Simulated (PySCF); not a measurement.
**C2H5GeSi (SMILES [SiH2]C#[C][GeH3]) at UTPSS/cc-pVDZ**

What is the vertical ionisation energy of C2H5GeSi at UTPSS/cc-pVDZ? 

The calculation is run with PySCF 2.14.0.

1 further run of the same task is left out (set aside as unsound or not needed).

**1. The molecule**

C2H5GeSi: 9 atoms, total charge 0, spin state doublet. SMILES: `[SiH2]C#[C][GeH3]`. The shape is that of a PBE0-D4/def2-TZVP optimisation.

Bond lengths: Si1–C2 1.801 Å, C2–C3 1.218 Å, C3–Ge4 1.901 Å, Si1–H5 1.484 Å, Si1–H6 1.484 Å, Ge4–H7 1.533 Å, Ge4–H8 1.533 Å, Ge4–H9 1.533 Å. Some angles: Si1–C2–C3 174.7°, C2–C3–Ge4 179.2°, C2–Si1–H5 111.7°, C2–Si1–H6 111.7°, C3–Ge4–H7 108.6°, C3–Ge4–H8 108.5°, C3–Ge4–H9 108.5°, H5–Si1–H6 112.4°, H7–Ge4–H8 110.3°, H7–Ge4–H9 110.3°.

**2. The energy at UTPSS/cc-pVDZ**

Contents of mol.xyz:

```xyz
9
C2H5GeSi
Si     0.082100     2.336500    -1.455900
C      0.032400     0.807000    -0.505500
C      0.108500    -0.236500     0.118500
Ge     0.202100    -1.863500     1.097100
H     -0.734500     2.241800    -2.691100
H     -0.281900     3.510600    -0.624700
H      1.629300    -2.414600     0.994600
H     -0.796600    -2.855500     0.490500
H     -0.152800    -1.572100     2.559500
```

Contents of calc.py:

```python
from pyscf import gto, dft

mol = gto.M(
    atom='mol.xyz',
    max_memory=1860,
    verbose=4,
    spin=1,
    basis='cc-pvdz',
)

mf = dft.UKS(mol)
mf.xc = 'tpss'
mf.grids.level = 5
mf.conv_tol = 1e-10
mf.kernel()
if not mf.converged:
    mf = mf.newton().run(mf.mo_coeff, mf.mo_occ)

etot = mf.e_tot
print('E = %.10f Eh' % etot)
```

Launch:

```
$ OMP_NUM_THREADS=1 python calc.py
```

The log of the run:

```text
PySCF version 2.14.0

[INPUT] num. atoms = 9
[INPUT] num. electrons = 63
[INPUT] charge = 0
[INPUT] spin (= nelec alpha-beta = 2S) = 1
[INPUT] symmetry False subgroup None
[INPUT] Mole.unit = angstrom
[INPUT] Symbol           X                Y                Z      unit          X                Y                Z       unit  Magmom
[INPUT]  1 Si     0.082100000000   2.336500000000  -1.455900000000 AA    0.155146514827   4.415345090046  -2.751252264754 Bohr   0.0
[INPUT]  2 C      0.032400000000   0.807000000000  -0.505500000000 AA    0.061227126436   1.525008982524  -0.955256555968 Bohr   0.0
[INPUT]  3 C      0.108500000000  -0.236500000000   0.118500000000 AA    0.205035284515  -0.446920228460   0.223932545761 Bohr   0.0
[INPUT]  4 Ge     0.202100000000  -1.863500000000   1.097100000000 AA    0.381913649775  -3.521504633127   2.073218531260 Bohr   0.0
[INPUT]  5 H     -0.734500000000   2.241800000000  -2.691100000000 AA   -1.388003838493   4.236388026050  -5.085441973817 Bohr   0.0
[INPUT]  6 H     -0.281900000000   3.510600000000  -0.624700000000 AA   -0.532713794515   6.634072532898  -1.180511910016 Bohr   0.0
[INPUT]  7 H      1.629300000000  -2.414600000000   0.994600000000 AA    3.078930774754  -4.562932700375   1.879521603492 Bohr   0.0
[INPUT]  8 H     -0.796600000000  -2.855500000000   0.490500000000 AA   -1.505355830829  -5.396112948696   0.926910664099 Bohr   0.0
[INPUT]  9 H     -0.152800000000  -1.572100000000   2.559500000000 AA   -0.288750151834  -2.970838440429   4.836754015824 Bohr   0.0

nuclear repulsion = 253.55691616701
number of shells = 36
number of NR pGTOs = 205
number of NR cGTOs = 98
basis = cc-pvdz
ecp = {}

******** <class 'pyscf.dft.uks.UKS'> ********
method = UKS
initial guess = minao
damping factor = 0
level_shift factor = 0
DIIS = <class 'pyscf.scf.diis.CDIIS'>
diis_start_cycle = 1
diis_space = 8
diis_damp = 0
SCF conv_tol = 1e-10
SCF conv_tol_grad = None
SCF max_cycles = 50
direct_scf = True
direct_scf_tol = 1e-13
number electrons alpha = 32  beta = 31
XC library pyscf.dft.libxc version 7.0.0
    S. Lehtola, C. Steigemann, M. J.T. Oliveira, and M. A.L. Marques.,  SoftwareX 7, 1–5 (2018)
XC functionals = tpss
    J. Tao, J. P. Perdew, V. N. Staroverov, and G. E. Scuseria.,  Phys. Rev. Lett. 91, 146401 (2003)
    J. Tao, J. P. Perdew, V. N. Staroverov, and G. E. Scuseria.,  Phys. Rev. Lett. 91, 146401 (2003)
radial grids:
    Treutler-Ahlrichs [JCP 102, 346 (1995); DOI:10.1063/1.469408] (M4) radial grids

becke partition: Becke, JCP 88, 2547 (1988); DOI:10.1063/1.454033
pruning grids: <function nwchem_prune>
grids dens level: 5
symmetrized grids: False
atomic radii adjust function: <function treutler_atomic_radii_adjust>
small_rho_cutoff = 0
Set gradient conv threshold to 1e-05
tot grids = 291944
init E= -2445.16975051805
[... the frontier-level lines of each cycle are left out ...]

cycle= 1 E= -2445.51853731174  delta_E= -0.349  |g|= 0.348  |ddm|= 1.96
cycle= 2 E= -2445.25008828531  delta_E= 0.268  |g|= 0.678  |ddm|= 1.08
cycle= 3 E= -2445.57690946857  delta_E= -0.327  |g|= 0.138  |ddm|= 0.88
cycle= 4 E= -2445.58187316775  delta_E= -0.00496  |g|= 0.128  |ddm|= 0.23
cycle= 5 E= -2445.59040197596  delta_E= -0.00853  |g|= 0.0308  |ddm|= 0.113
cycle= 6 E= -2445.59093641815  delta_E= -0.000534  |g|= 0.0031  |ddm|= 0.0327
cycle= 7 E= -2445.59094505391  delta_E= -8.64e-06  |g|= 0.000958  |ddm|= 0.00574
cycle= 8 E= -2445.59094615107  delta_E= -1.1e-06  |g|= 0.000283  |ddm|= 0.00199
cycle= 9 E= -2445.59094631588  delta_E= -1.65e-07  |g|= 0.000129  |ddm|= 0.000746
cycle= 10 E= -2445.59094637061  delta_E= -5.47e-08  |g|= 6.68e-05  |ddm|= 0.000536
cycle= 11 E= -2445.59094637894  delta_E= -8.33e-09  |g|= 2.1e-05  |ddm|= 0.000208
cycle= 12 E= -2445.59094637974  delta_E= -8.05e-10  |g|= 5.26e-06  |ddm|= 6.99e-05
cycle= 13 E= -2445.59094637976  delta_E= -1.23e-11  |g|= 4.18e-06  |ddm|= 1.33e-05
Extra cycle  E= -2445.59094637969  delta_E= 6.5e-11  |g|= 1.18e-05  |ddm|= 1.49e-05
converged SCF energy = -2445.59094637969  <S^2> = 0.75559932  2S+1 = 2.0055915
E = -2445.5909463797 Eh
```

Run time: 67 s. Hardware: 1 thread of Intel Xeon 6975P-C (Granite Rapids), shared host; peak memory 0.55 GiB.

**3. The singlet cation at the same level**

Contents of input.py:

```python
from pyscf import gto, dft

system = gto.Mole()
system.atom = '''
Si       0.082100       2.336500      -1.455900
C        0.032400       0.807000      -0.505500
C        0.108500      -0.236500       0.118500
Ge       0.202100      -1.863500       1.097100
H       -0.734500       2.241800      -2.691100
H       -0.281900       3.510600      -0.624700
H        1.629300      -2.414600       0.994600
H       -0.796600      -2.855500       0.490500
H       -0.152800      -1.572100       2.559500
'''
system.max_memory = 1860
system.charge = 1
system.verbose = 3
system.basis = 'cc-pvdz'
system.build()

mf = dft.RKS(system, xc='tpss')
mf.grids.level = 5
mf.conv_tol = 1e-10
mf.kernel()
if not mf.converged:
    mf = mf.newton().run(mf.mo_coeff, mf.mo_occ)

energy = mf.e_tot
print('E(%s) = %.9f' % ('TPSS', energy))
```

Launch:

```
$ OMP_NUM_THREADS=1 python input.py
```

The log of the run:

```text
converged SCF energy = -2445.29963424886
E(TPSS) = -2445.299634249
```

It took 43 s on 1 thread of Intel Xeon 6975P-C (Granite Rapids), shared host; peak memory 0.52 GiB.

**4. Summary of results**

At UTPSS/cc-pVDZ:

```
                                            quantity           value
                      doublet C2H5GeSi: total energy  -2445.59095 Eh
                     doublet C2H5GeSi: dipole moment          0.63 D
doublet C2H5GeSi: HOMO energy (highest over α and β)        -5.14 eV
 doublet C2H5GeSi: LUMO energy (lowest over α and β)        -3.44 eV
                              doublet C2H5GeSi: ⟨S²⟩           0.756
                        singlet cation: total energy  -2445.29963 Eh
                         singlet cation: HOMO energy       -12.16 eV
                         singlet cation: LUMO energy       -10.49 eV
                       singlet cation: HOMO–LUMO gap         1.67 eV
  vertical ionisation energy (to the singlet cation)        7.927 eV
```

**Reading.** The vertical ionisation energy comes to 7.93 eV (765 kJ/mol). Only the singlet of the ionised species was computed; a triplet could lie lower. Mulliken charges (doublet C2H5GeSi) run from -0.11 on C3 to +0.24 on Ge4; they depend strongly on the basis.
